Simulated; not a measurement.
# CuSn3: a test of stability by relaxation

Aim: for CuSn3, relax the cell, disturb the structure and relax it again and break the symmetry and see whether a relaxation comes back.

Program: an electronic-structure code. Level of theory: DFT PBE, scalar-relativistic, plane waves, PAW. These are calculated values, not measurements.

## (1) Starting point

The structure is tetragonal, space group I4/mmm (No. 139). The conventional cell has a = 4.480 Å, b = 4.480 Å, c = 9.741 Å, α = 90.00°, β = 90.00°, γ = 90.00°. Cu (site symmetry 4/mmm) is surrounded by 12 Sn at 3.17 to 3.31 Å. Sn (site symmetry -4m2) has 8 Sn at 3.17 to 3.31 Å and 4 Cu at 3.31 Å in its first shell of neighbours. Sn (site symmetry 4/mmm) is surrounded by 4 Cu at 3.17 Å and 8 Sn at 3.31 Å.

As a file:

```xyz
4
Lattice="-2.2399 2.2399 4.8707 2.2399 -2.2399 4.8707 2.2399 2.2399 -4.8707" Properties=species:S:1:pos:R:3 pbc="T T T"
Cu    0.0000    0.0000    0.0000
Sn    0.0000    2.2399    2.4354
Sn    2.2399    0.0000    2.4354
Sn    0.0000    0.0000    4.8707
```

Source of the structure: the Materials Project (structure only).

## (2) Probe: one point at the start

Contents of input.yaml:

```yaml
crystal:
  lattice:
    - [-2.239903, 2.239903, 4.870704]
    - [2.239903, -2.239903, 4.870704]
    - [2.239903, 2.239903, -4.870704]
  atoms:
    - { symbol: Cu, position: [0.0, 0.0, 0.0] }
    - { symbol: Sn, position: [0.75, 0.25, 0.5] }
    - { symbol: Sn, position: [0.25, 0.75, 0.5] }
    - { symbol: Sn, position: [0.5, 0.5, 0.0] }
basis:
  ecutwfc: 420
kpoints:
  mp_grid: { grid: [6, 6, 6] }
hamiltonian:
  xc: pbe
scf:
  occupations: { method: gaussian, width: 0.1 }
output:
  forces: true
  stress: true
  eigenvalues: true
```

On the command line:

```
> dft run input.yaml --threads 2 --pin off --max-ram 5120MiB --backend cpu --events-out ev --progress --plain --runs-dir out
```

The log of the run (excerpt; [...] marks lines left out):

```text
[...]
SCF converged after 7 iterations
Free energy (F): -24696.909337 eV
[...]
E sigma→0 (E₀):  -24696.906029 eV
Entropy (-TS):   -0.006615 eV (-1.654 meV/atom)
Fermi energy:    10.900550 eV
[...]
--- Forces (eV/Å), atoms counted from 1 ---
  atom   1  Cu    -0.00000000     0.00000000     0.00000000
  atom   2  Sn     0.00000000     0.00000000     0.00000000
  atom   3  Sn    -0.00000000     0.00000000    -0.00000000
  atom   4  Sn     0.00000000     0.00000000     0.00000000
[...]
--- Stress (GPa, compression-positive) ---
       -0.768316       0.000000       0.000000
        0.000000      -0.768316      -0.000000
        0.000000       0.000000      -2.001029
  P = ⅓ Tr σ = -1.1792 GPa (-11.792 kbar)
--- Band table (eV; the first three rows and the last of 30) ---
[...]
```

It took 6.1 s on 2 threads of Oxide Virtual Turin-like (Zen 5), shared host; peak memory 0.47 GiB.

Read-out: pressure -1.2 GPa, largest force 0.00 eV/Å, gap on this mesh none (metal). By this gap the next run takes a mesh of 14×14×14.

## (3) Full relaxation

input.yaml: that of step 2 with these lines changed.

```diff
@@ -13,3 +13,3 @@
 kpoints:
-  mp_grid: { grid: [6, 6, 6] }
+  mp_grid: { grid: [14, 14, 14] }
 hamiltonian:
@@ -22 +22,10 @@
   eigenvalues: true
+  write_density: true
+  write_potential: true
+  elf: true
+  volumetric_format: npy
+relax:
+  adjacent_minimum: "off"
+  f_tol: 0.005
+  max_steps: 80
+  cell: { stress_tol: 0.05 }
```

On the command line:

```
> dft run input.yaml --threads 2 --pin off --max-ram 5120MiB --backend cpu --events-out ev --progress --plain --runs-dir out
```

The log of the run:

```text
Warning: RAYON_NUM_THREADS=2 ignored (pool sized by the plan → 2); use --threads N
Engine: dft, x86_64-unknown-linux-gnu
Pseudopotentials: kind: paw
Pseudopotential: Cu, paw, valence charge 19, recommended cutoff 420 eV (normal), Cu.paw
Pseudopotential: Sn, paw, valence charge 14, recommended cutoff 420 eV (normal), Sn.paw
Functional definition: PBE
  parameter kappa = 0.804
  parameter beta = 0.06672455060314922
  exchange = pbe_x(kappa = kappa, mu = beta*pi^2/3)
  correlation = pbe_c(beta = beta)
Crystal: 4 atoms, lattice volume = 97.749 Å³
Basis set: ecut = 420 eV, 1929 PW (Γ), exchange–correlation on 80×80×80 points (8 copies of the dense FFT grid, shifted against one another)
Bands: 37, of which v1, the nominal top of the filled ones, is band 31 counted from 1 (30 counted from 0)
Symmetry: 16 space group operations
Space group: I4/mmm (ITA 139), of the structure as read, at distance tolerance 4.6e-5 Å
k-points: 244 of 2744
Non-local potential: Cu, projectors of the file, l = 0: 3, l = 1: 2, l = 2: 3, l = 3: 1
Non-local potential: Sn, projectors of the file, l = 0: 2, l = 1: 2, l = 2: 2, l = 3: 2
PAW form: soft (Blöchl's): semilocal exchange-correlation on the pseudo side does not see the compensation charge
PAW one-centre angular grid: Cu, 590 points (default); XC on 64 Gauss nodes
PAW one-centre angular grid: Sn, 590 points (default); XC on 64 Gauss nodes
Initial density: superposition of atomic densities (neutral atoms: chi_scale 0, normalization atom), corrected by the library's trained network
Initial wavefunctions: pseudopotential atomic-orbital guess
Functional: x = pbe(κ = 0.804, μ = 0.2195149727645171), c = pbe(β = 0.06672455060314922)
SCF iter   1: F=—  HF=-24696.877463 eV  |F-HF|=—  |Δ(HF+E_count)|=         —  Δρ=2.43e-3  dr2=9.08e-3  ethr=1.77e-3  ⟨swp⟩=6.8  Hψ=37522  notcnv=0  defer=2
preconditioner: auto → Kerker (q_TF=auto, 2.522 Å⁻¹)  [metal: Δε(μ)=0.012 eV  Ē_g=16.740 eV  σ=0.100 eV  W_gap=0.07  n_scr=30 (ndim 8)  ℏωp=27.3 eV  f_vac=0.000  D(μ)=2.04/eV (n_scr^D=10)]
SCF iter   2: F=—  HF=-24696.876752 eV  |F-HF|=—  |Δ(HF+E_count)|=   7.11e-4  Δρ=8.25e-4  dr2=2.47e-3  ethr=1.49e-5  ⟨swp⟩=2.0  Hψ=12866  notcnv=0  defer=7
SCF iter   3: F=—  HF=-24696.876319 eV  |F-HF|=—  |Δ(HF+E_count)|=   4.33e-4  Δρ=7.63e-4  dr2=1.28e-3  ethr=4.04e-6  ⟨swp⟩=2.0  Hψ=10151  notcnv=0  defer=7
SCF iter   4: F=—  HF=-24696.876067 eV  |F-HF|=—  |Δ(HF+E_count)|=   2.52e-4  Δρ=1.37e-4  dr2=3.04e-5  ethr=2.10e-6  ⟨swp⟩=2.0  Hψ=10673  notcnv=0  defer=7
SCF iter   5: F=—  HF=-24696.876064 eV  |F-HF|=—  |Δ(HF+E_count)|=   2.95e-6  Δρ=8.13e-5  dr2=6.44e-6  ethr=4.98e-8  ⟨swp⟩=2.0  Hψ=11427  notcnv=0  defer=7
SCF iter   6: F=—  HF=-24696.876063 eV  |F-HF|=—  |Δ(HF+E_count)|=   1.06e-6  Δρ=1.69e-5  dr2=4.36e-7  ethr=1.05e-8  ⟨swp⟩=2.6  Hψ=14609  notcnv=0  defer=7
SCF iter   7: F=—  HF=-24696.876063 eV  |F-HF|=—  |Δ(HF+E_count)|=   8.99e-8  Δρ=1.39e-5  dr2=1.26e-7  ethr=1.64e-10  ⟨swp⟩=13.6  Hψ=69758  notcnv=0
SCF iter   8: F=-24696.876063 eV  HF=-24696.876063 eV  |F-HF|=8.32e-9  |Δ(HF+E_count)|=   7.85e-9  Δρ=2.70e-6  dr2=7.24e-9  ethr=1.64e-10  ⟨swp⟩=8.2  Hψ=50189  notcnv=0
SCF 1 converged in 8 iterations: F = -24696.876063 eV  dr2 = 7.24e-9
relax step   1: F+E_penalty+E_count = -24696.87606339 eV  Δ(F+E_penalty+E_count) = +0.000e0 eV  max|allowed force component| = 6.939e-18 eV/Å  Δτ_max = 0.0000 Å  P = -1.002 GPa  Ω = 97.749 Å³  (8 SCF iters, dr2 threshold 1.00e-7 eV, accepted)
Crystal: 4 atoms, lattice volume = 95.340 Å³
Basis set: ecut = 420 eV, 1881 PW (Γ), exchange–correlation on 80×80×80 points (8 copies of the dense FFT grid, shifted against one another)
Initial density: handed on by an earlier stage of this run
Initial wavefunctions: those handed on with the density
iter 1 solved again at ethr=1.53e-5 eV; its pass at ethr=3.10e-3 eV (dr2=9.32e-3 eV) is discarded
SCF iter   1: F=—  HF=-24696.884066 eV  |F-HF|=—  |Δ(HF+E_count)|=         —  Δρ=3.51e-3  dr2=9.59e-3  ethr=1.53e-5  ⟨swp⟩=1.1  Hψ=43632  notcnv=0
preconditioner: auto → Kerker (q_TF=auto, 2.533 Å⁻¹)  [metal: Δε(μ)=0.001 eV  Ē_g=16.810 eV  σ=0.100 eV  W_gap=0.01  n_scr=30 (ndim 8)  ℏωp=27.7 eV  f_vac=0.000  D(μ)=1.98/eV (n_scr^D=10)]
SCF iter   2: F=—  HF=-24696.882907 eV  |F-HF|=—  |Δ(HF+E_count)|=   1.16e-3  Δρ=6.31e-4  dr2=6.53e-4  ethr=1.53e-5  ⟨swp⟩=2.0  Hψ=10401  notcnv=0
SCF iter   3: F=—  HF=-24696.882716 eV  |F-HF|=—  |Δ(HF+E_count)|=   1.91e-4  Δρ=5.19e-4  dr2=3.76e-4  ethr=1.07e-6  ⟨swp⟩=2.0  Hψ=10341  notcnv=0
SCF iter   4: F=—  HF=-24696.882655 eV  |F-HF|=—  |Δ(HF+E_count)|=   6.15e-5  Δρ=1.10e-4  dr2=1.37e-5  ethr=6.17e-7  ⟨swp⟩=2.0  Hψ=10388  notcnv=0
SCF iter   5: F=—  HF=-24696.882661 eV  |F-HF|=—  |Δ(HF+E_count)|=   5.94e-6  Δρ=1.91e-5  dr2=4.18e-7  ethr=2.24e-8  ⟨swp⟩=2.0  Hψ=16483  notcnv=0
SCF iter   6: F=-24696.882661 eV  HF=-24696.882661 eV  |F-HF|=2.07e-8  |Δ(HF+E_count)|=   3.12e-7  Δρ=4.33e-6  dr2=3.63e-8  ethr=6.56e-10  ⟨swp⟩=10.8  Hψ=63341  notcnv=0
SCF 2 converged in 6 iterations: F = -24696.882661 eV  dr2 = 3.63e-8
relax step   2: F+E_penalty+E_count = -24696.88266100 eV  Δ(F+E_penalty+E_count) = -6.598e-3 eV  max|allowed force component| = 5.204e-18 eV/Å  Δτ_max = 0.0000 Å  P = +0.294 GPa  Ω = 95.340 Å³  energy of the carried Pulay correction = +6.403e-4 eV  (6 SCF iters, dr2 threshold 4.00e-7 eV, accepted)
Crystal: 4 atoms, lattice volume = 95.832 Å³
iter 1 solved again at ethr=6.30e-7 eV; its pass at ethr=3.10e-3 eV (dr2=3.85e-4 eV) is discarded
SCF iter   1: F=—  HF=-24696.883316 eV  |F-HF|=—  |Δ(HF+E_count)|=         —  Δρ=7.32e-4  dr2=4.12e-4  ethr=6.30e-7  ⟨swp⟩=2.3  Hψ=42129  notcnv=0
preconditioner: auto → Kerker (q_TF=auto, 2.530 Å⁻¹)  [metal: Δε(μ)=0.010 eV  Ē_g=16.808 eV  σ=0.100 eV  W_gap=0.06  n_scr=30 (ndim 8)  ℏωp=27.6 eV  f_vac=0.000  D(μ)=2.00/eV (n_scr^D=10)]
SCF iter   2: F=—  HF=-24696.883265 eV  |F-HF|=—  |Δ(HF+E_count)|=   5.03e-5  Δρ=1.28e-4  dr2=2.44e-5  ethr=6.30e-7  ⟨swp⟩=2.0  Hψ=10457  notcnv=0
SCF iter   3: F=—  HF=-24696.883256 eV  |F-HF|=—  |Δ(HF+E_count)|=   9.26e-6  Δρ=1.12e-4  dr2=1.65e-5  ethr=4.00e-8  ⟨swp⟩=2.0  Hψ=15984  notcnv=0
SCF iter   4: F=—  HF=-24696.883254 eV  |F-HF|=—  |Δ(HF+E_count)|=   2.35e-6  Δρ=2.65e-5  dr2=5.83e-7  ethr=2.71e-8  ⟨swp⟩=2.0  Hψ=10401  notcnv=0
iter 5 did not close the SCF: its close was put off for the readings that it lacked (scf_convergence_deferred on its scf_iter line)
SCF iter   5: F=-24696.883254 eV  HF=-24696.883254 eV  |F-HF|=1.40e-8  |Δ(HF+E_count)|=   2.73e-7  Δρ=5.10e-6  dr2=2.45e-8  ethr=9.56e-10  ⟨swp⟩=2.0  Hψ=16451  notcnv=0
SCF iter   6: F=-24696.883254 eV  HF=-24696.883254 eV  |F-HF|=1.66e-9  |Δ(HF+E_count)|=   2.00e-8  Δρ=1.46e-6  dr2=3.03e-9  ethr=4.02e-11  ⟨swp⟩=6.3  Hψ=53064  notcnv=0
SCF 3 converged in 6 iterations: F = -24696.883254 eV  dr2 = 3.03e-9
relax step   3: F+E_penalty+E_count = -24696.88325390 eV  Δ(F+E_penalty+E_count) = -5.929e-4 eV  max|allowed force component| = 1.735e-17 eV/Å  Δτ_max = 0.0000 Å  P = +0.016 GPa  Ω = 95.832 Å³  energy of the carried Pulay correction = +5.091e-4 eV  (6 SCF iters, dr2 threshold 3.57e-7 eV, accepted)
[... 11 lines left out ...]
relax step   4: F+E_penalty+E_count = -24696.88375679 eV  Δ(F+E_penalty+E_count) = -5.029e-4 eV  max|allowed force component| = 2.255e-17 eV/Å  Δτ_max = 0.0000 Å  P = -0.082 GPa  Ω = 96.017 Å³  energy of the carried Pulay correction = +4.609e-4 eV  (6 SCF iters, dr2 threshold 6.05e-8 eV, accepted)
[... 12 lines left out ...]
relax step   5: F+E_penalty+E_count = -24696.88637033 eV  Δ(F+E_penalty+E_count) = -2.614e-3 eV  max|allowed force component| = 3.469e-18 eV/Å  Δτ_max = 0.0000 Å  P = -0.933 GPa  Ω = 97.470 Å³  energy of the carried Pulay correction = +9.527e-5 eV  (7 SCF iters, dr2 threshold 1.75e-7 eV, accepted)
[... 11 lines left out ...]
relax step   6: F+E_penalty+E_count = -24696.89211190 eV  Δ(F+E_penalty+E_count) = -5.742e-3 eV  max|allowed force component| = 1.995e-17 eV/Å  Δτ_max = 0.0000 Å  P = +0.053 GPa  Ω = 95.603 Å³  energy of the carried Pulay correction = +5.920e-4 eV  (6 SCF iters, dr2 threshold 4.00e-7 eV, accepted)
[... 12 lines left out ...]
relax step   7: F+E_penalty+E_count = -24696.89220142 eV  Δ(F+E_penalty+E_count) = -8.952e-5 eV  max|allowed force component| = 1.041e-17 eV/Å  Δτ_max = 0.0000 Å  P = +0.009 GPa  Ω = 95.662 Å³  energy of the carried Pulay correction = +5.775e-4 eV  (6 SCF iters, dr2 threshold 1.15e-8 eV, accepted)
[... 14 lines left out ...]
relax step   8: F+E_penalty+E_count = -24696.89238268 eV  Δ(F+E_penalty+E_count) = -1.813e-4 eV  max|allowed force component| = 9.516e-30 eV/Å  Δτ_max = 0.0000 Å  P = +0.028 GPa  Ω = 95.579 Å³  energy of the carried Pulay correction = +6.026e-4 eV  (9 SCF iters, accepted)
[... 12 lines left out ...]
relax step   9: F+E_penalty+E_count = -24696.89236894 eV  Δ(F+E_penalty+E_count) = +1.374e-5 eV  max|allowed force component| = 2.949e-17 eV/Å  Δτ_max = 0.0000 Å  P = -0.002 GPa  Ω = 95.648 Å³  energy of the carried Pulay correction = +5.831e-4 eV  (8 SCF iters, accepted)
Initial wavefunctions: pseudopotential atomic-orbital guess (no wavefunctions were taken with the density)
iter 1 solved again at ethr=8.56e-8 eV; its pass at ethr=3.10e-3 eV (dr2=5.22e-5 eV) is discarded
SCF iter   1: F=—  HF=-24696.891072 eV  |F-HF|=—  |Δ(HF+E_count)|=         —  Δρ=4.14e-4  dr2=4.94e-6  ethr=8.56e-8  ⟨swp⟩=3.6  Hψ=62022  notcnv=0
preconditioner: auto → Kerker (q_TF=auto, 2.531 Å⁻¹)  [metal: Δε(μ)=0.017 eV  Ē_g=16.783 eV  σ=0.100 eV  W_gap=0.10  n_scr=30 (ndim 8)  ℏωp=27.6 eV  f_vac=0.000  D(μ)=2.13/eV (n_scr^D=14)]
SCF iter   2: F=—  HF=-24696.891789 eV  |F-HF|=—  |Δ(HF+E_count)|=   7.17e-4  Δρ=2.17e-4  dr2=2.78e-6  ethr=8.10e-9  ⟨swp⟩=2.0  Hψ=11320  notcnv=0
SCF iter   3: F=—  HF=-24696.892031 eV  |F-HF|=—  |Δ(HF+E_count)|=   2.43e-4  Δρ=3.59e-5  dr2=2.74e-7  ethr=4.55e-9  ⟨swp⟩=2.0  Hψ=11009  notcnv=0
SCF iter   4: F=—  HF=-24696.892035 eV  |F-HF|=—  |Δ(HF+E_count)|=   3.69e-6  Δρ=2.73e-6  dr2=3.81e-9  ethr=4.49e-10  ⟨swp⟩=2.0  Hψ=16461  notcnv=0
SCF iter   5: F=—  HF=-24696.892035 eV  |F-HF|=—  |Δ(HF+E_count)|=   1.35e-8  Δρ=2.83e-6  dr2=1.20e-9  ethr=6.24e-12  ⟨swp⟩=2.0  Hψ=16493  notcnv=0
SCF iter   6: F=—  HF=-24696.892035 eV  |F-HF|=—  |Δ(HF+E_count)|=   3.39e-8  Δρ=4.71e-7  dr2=1.67e-10  ethr=1.97e-12  ⟨swp⟩=2.0  Hψ=15741  notcnv=0
SCF iter   7: F=-24696.892035 eV  HF=-24696.892035 eV  |F-HF|=1.46e-11  |Δ(HF+E_count)|=  1.82e-10  Δρ=1.20e-7  dr2=2.26e-11  ethr=1.00e-12  ⟨swp⟩=6.1  Hψ=41088  notcnv=0
SCF 10 converged in 7 iterations: F = -24696.892035 eV  dr2 = 2.26e-11
relax step  10: F+E_penalty+E_count = -24696.89203508 eV  Δ(F+E_penalty+E_count) = +3.339e-4 eV  max|allowed force component| = 1.214e-17 eV/Å  Δτ_max = 0.0000 Å  P = -0.006 GPa  Ω = 95.648 Å³  stress off target by 3.05e-2 GPa  SCF on the basis re-selected at this cell (its energy is not comparable with the rows above)  (7 SCF iters)
basis re-selected at this cell: Δ(F+E_penalty+E_count) = +3.339e-4 eV, ΔP = -0.004 GPa vs the last step (what re-selecting the basis moved, of the pressure what is left beyond the Pulay correction that the steps carried, after the strain that the cell walked since its last selection, with what the two solves' SCF thresholds leave and, on support functions, any second-order correction that the steps lacked; it is no measure of the basis error at this ecutwfc). This SCF's stress stands 3.05e-2 GPa from its target on what of the cell is left free (relax.cell.stress_tol is 5.00e-2 GPa) and its largest allowed force component is 1.21e-17 eV/Å (relax.f_tol is 5.00e-3 eV/Å): within both
SCF converged after 7 iterations
Free energy (F): -24696.892035 eV
Harris-Foulkes:  -24696.892035 eV  (|F-HF|=1.46e-11)
Internal energy: -24696.881393 eV  (E = F + TS)
E sigma→0 (E₀):  -24696.886714 eV
Entropy (-TS):   -0.010642 eV (-2.660 meV/atom)
Fermi energy:    11.320395 eV
--- Per-component energies (eV) ---
  E_band       = -681.745335
  E_kinetic    = 857.523155
  E_local      = -7608.832941  (includes V_loc(G=0)·N_el)
  E_nonlocal   = 300.514313
  E_hartree    = 3848.374045
  E_xc         = -1236.158301
  E_vxc        = -401.710774  (∫ρ·V_xc dr)
  E_paw        = -14075.805370  (= ΣΔE_a)
  E_vpaw       = -1525.987586  (= ΣTr[D̂ρ^β])
  E_aug_tail   = 0.000285  (compensation charges beyond the density's cutoff)
  E_ewald      = -6782.496579
  E_smearing   = -0.010642  (= −TS)
  E_closure    = 0.000000  (closes the sum)
  Σ components = -24696.892035   (vs F -24696.892035, Δ=0.00e0)
--- Forces (eV/Å), atoms counted from 1 ---
  atom   1  Cu     0.00000000     0.00000000     0.00000000
  atom   2  Sn     0.00000000    -0.00000000     0.00000000
  atom   3  Sn     0.00000000     0.00000000     0.00000000
  atom   4  Sn    -0.00000000     0.00000000    -0.00000000
  max |Σ_I F_I| component: 6.94e-18 eV/Å
--- Stress (GPa, compression-positive) ---
        0.006164       0.000000      -0.000000
        0.000000       0.006164      -0.000000
        0.000000       0.000000      -0.030479
  P = ⅓ Tr σ = -0.0060 GPa (-0.060 kbar)
--- Band table (eV; the first three rows and the last of 244) ---
  k-point 0: bands = ["-100.8900", "-58.2841", "-58.2841", "-58.2822", "-10.3676", "-10.2952", "-10.2849", "-10.2849", "-10.2748", "-10.2294", "-10.2294", "-10.2227", "-10.1696", "-10.1565", "-10.1367", "-10.1192", "-10.0887", "-10.0887", "-10.0623", "0.2747", "7.0490", "7.2723", "8.3161", "8.3477", "8.3477", "8.5352", "8.8993", "9.2488", "10.3858", "10.3858", "10.8537", "10.8537", "11.7588", "12.2035", "12.3720", "14.7475", "14.7475"]
  k-point 1: bands = ["-100.8900", "-58.2841", "-58.2841", "-58.2822", "-10.3609", "-10.2929", "-10.2919", "-10.2833", "-10.2629", "-10.2403", "-10.2318", "-10.2085", "-10.1684", "-10.1561", "-10.1396", "-10.1215", "-10.0924", "-10.0924", "-10.0674", "0.3471", "6.8519", "7.0103", "8.0639", "8.4982", "8.6467", "8.6497", "8.8519", "9.1540", "10.0764", "10.4578", "10.6661", "10.6793", "12.2469", "12.7159", "12.8427", "13.9772", "14.8725"]
  k-point 2: bands = ["-100.8900", "-58.2841", "-58.2841", "-58.2822", "-10.3441", "-10.3001", "-10.2813", "-10.2784", "-10.2502", "-10.2449", "-10.2377", "-10.1904", "-10.1656", "-10.1551", "-10.1502", "-10.1267", "-10.1066", "-10.1026", "-10.0755", "0.5638", "6.1904", "6.8485", "7.8006", "8.3783", "8.6912", "8.9507", "9.0431", "9.0667", "9.5617", "9.8768", "10.5538", "11.5078", "12.2289", "13.6280", "13.6304", "13.8430", "15.2675"]
  k-point 243: bands = ["-100.8900", "-58.2841", "-58.2841", "-58.2822", "-10.3579", "-10.3579", "-10.3533", "-10.3295", "-10.2608", "-10.2437", "-10.1838", "-10.1671", "-10.1671", "-10.1446", "-10.1408", "-10.0860", "-10.0725", "-10.0725", "-10.0624", "1.7477", "2.7411", "6.5094", "8.0694", "8.0694", "8.7804", "8.8652", "8.8652", "8.9047", "9.2620", "9.8290", "14.2152", "14.6203", "14.7749", "14.7749", "15.9518", "15.9518", "16.7455"]
--- Relaxed structure (9 steps of the walk, 9 accepted, 1 SCFs on fresh bases) ---
  F+E_penalty+E_count = -24696.89203508 eV   max|allowed force component| = 1.214e-17 eV/Å   (the final SCF, on the basis selected at the relaxed cell)
  cell:  # Å, volume = 95.6477 Å³
    - [-2.3123432232617356, 2.3123432232617356, 4.472084747370333]
    - [2.3123432232617356, -2.3123432232617356, 4.472084747370333]
    - [2.3123432232617356, 2.3123432232617356, -4.472084747370333]
  atoms:
    - { symbol: Cu, position: [-4.724790853872778e-34, -6.292751490332687e-35, -5.046867687122065e-34] }
    - { symbol: Sn, position: [0.75, 0.25, 0.5] }
    - { symbol: Sn, position: [0.25, 0.75, 0.5] }
    - { symbol: Sn, position: [0.5, 0.5, -5.737579881388256e-34] }
```

Wall time 5.7 min (2 threads of Oxide Virtual Turin-like (Zen 5), shared host); peak memory 0.94 GiB.

The steps of the relaxation:

| step | E - E(step 1) (eV/cell) | largest force component (eV/Å) | pressure (GPa) | volume (Å³) |
| --- | --- | --- | --- | --- |
| 1 | 0.0000 | 0.0000 | -1.00 | 97.75 |
| 2 | -0.0066 | 0.0000 | 0.29 | 95.34 |
| 3 | -0.0072 | 0.0000 | 0.02 | 95.83 |
| 4 | -0.0077 | 0.0000 | -0.08 | 96.02 |
| 5 | -0.0103 | 0.0000 | -0.93 | 97.47 |
| 6 | -0.0160 | 0.0000 | 0.05 | 95.60 |
| 7 | -0.0161 | 0.0000 | 0.01 | 95.66 |
| 8 | -0.0163 | 0.0000 | 0.03 | 95.58 |
| 9 | -0.0163 | 0.0000 | 0.00 | 95.65 |
| 10 | -0.0160 | 0.0000 | -0.01 | 95.65 |

Step 1 is the start. Step 10 repeats the geometry before it on a plane-wave basis chosen anew for that cell, so its energy need not be comparable with the rows above.

Lengths and angles in the start's conventional setting:

|  | before | after | change |
| --- | --- | --- | --- |
| a (Å) | 4.480 | 4.625 | +3.2 % |
| b (Å) | 4.480 | 4.625 | +3.2 % |
| c (Å) | 9.741 | 8.944 | -8.2 % |
| volume (Å³/atom) | 24.44 | 23.91 | -2.1 % |
| shortest distance (Å) | 3.168 | 3.217 | +1.5 % |
| space group (0.01 Å) | I4/mmm | I4/mmm | same |

Forces and stress were held to the start's 16 operations: a distortion of lower symmetry was not tested.

Axes a, b and c in the maps are those of this run's conventional cell (a, b, c = 4.625, 4.625, 8.944 Å).

Density in a lattice plane of the grid's cell (edges 4.62 and 8.94 Å, at 0.000 of the third edge), which holds Cu and Sn.

Ten even steps from '0' (0.06 e/Å³) to '9' (70.31 e/Å³):
```
100000000000
000000000000
000000000000
000000000000
000001210000
000000000000
000000000000
000000000000
000000000000
210000000001
000000000000
000000000000
000000000000
000000000000
000001210000
000000000000
000000000000
000000000000
100000000000
920000000002
```
Columns run along the first of these edges and rows up along the second, over one cell in 12 and 20 even steps from the bottom left corner. Atoms in the plane (fractional): Cu at (0.00, 0.00), Sn at (0.50, 0.75), Sn at (0.50, 0.25), Sn at (0.00, 0.50).

ELF in the same plane.

Ten even steps from ' ' (0.00) to '@' (0.93):
```
++::....::......::....::
......::----------::....
....::--------------::..
....::----..  ..----::..
....::----      ----::..
....::----..  ..----::..
------------------------
------------------------
  ..----::......::----..
    ----::..  ..::----  
  ..----::......::----..
------------------------
------------------------
....::----..  ..----::..
....::----      ----::..
....::----..  ..----::..
....::--------------::..
......::----------::....
++::....::......::....::
@@++::......  ......::++
```
Columns run along the first of these edges and rows up along the second, over one cell in 12 and 20 even steps from the bottom left corner. Atoms in the plane (fractional): Cu at (0.00, 0.00), Sn at (0.50, 0.75), Sn at (0.50, 0.25), Sn at (0.00, 0.50).

Both are smooth fields of the valence electrons: close to the nuclei they are not physical.

(Continued in part 2 of 3.)
